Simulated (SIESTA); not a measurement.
## TePb2S under changes of volume

One of the cells (31.662 Å³/atom); the others are scaled copies at fixed shape and fractional positions:

```
CELL_PARAMETERS angstrom
2.23669 1.29135 7.30797
-2.23669 1.29135 7.30797
0.00000 -2.58271 7.30797
ATOMIC_POSITIONS crystal
Pb 0.25829 0.25829 0.25829
Pb 0.74171 0.74171 0.74171
Te 0.50000 0.50000 0.50000
S 0.00000 0.00000 0.00000
```

The cell comes from a database or a generator and needn't be the stable form of this composition.

- Program: SIESTA 5.4.2
- Functional: PBE
- Potentials or basis: PseudoDojo 0.4 standard (PBE files)
- Basis: DZP (energy shift 0.003 Ry; two zetas on semicore shells)
- Grid cutoff: 500 Ry
- Energy shift: 0.003 Ry
- k mesh: 7 × 7 × 7
- Occupations: fermi-dirac, width 0.05 eV
- Spin: no spin polarisation

| volume (Å³/atom) | energy over the lowest point (meV/atom) | pressure (GPa) | gap on the mesh (eV) | largest force (eV/Å) |
| --- | --- | --- | --- | --- |
| 29.179 | ? | ? | ? | ? |
| 29.800 | 12.41 | 2.6 | 0.68 | 0.060 |
| 30.420 | 4.40 | 1.5 | 0.73 | 0.042 |
| 31.662 | 0.00 | -0.3 | 0.82 | 0.021 |
| 32.283 | 2.94 | -1.1 | 0.86 | 0.001 |
| 32.904 | 8.80 | -1.9 | 0.89 | 0.004 |

Q: What does the run at 29.179 Å³/atom give?

A: Energy over the lowest point 24.84 meV/atom; pressure 3.9 GPa; gap on the mesh 0.62 eV; largest force 0.080 eV/Å.

Worked out: A Birch-Murnaghan fit of order 3 (a polynomial in V^(-2/3)) to the other rows has its minimum at 31.42 Å³/atom with B0 = V·E''(V) = 45 GPa and B' = 4.1 at fixed shape and positions, which overstates the stiffness. It gives 24.90 meV/atom at 29.179 Å³/atom, against the run's 24.84, and -dE/dV = 3.8 GPa, against 3.9. A straight line through the other rows of the gap, of slope 2.15 eV per unit of ln V (its deformation potential), extrapolates to 0.64 eV, against the run's 0.62.

Energies are extrapolated to zero smearing.

Caveats: spin-orbit coupling is left out, which as a rule narrows the gap of such compounds by several tenths of an eV; an odd mesh through Γ misses points on the zone boundary, where band edges often lie; the basis of atomic orbitals isn't converged, which shifts pressures, moduli and gaps.

Cost: 6 timed runs behind this (PBE single point; inputs of 4 atoms) needed 2.9 to 3.5 min of wall time each (median 3.2 min), on one thread of Arm Neoverse V1. Launch command of the longest: `siesta < TePb2S.fdf > TePb2S.out 2>&1`. The hosts were shared with other jobs, which can slow a run.
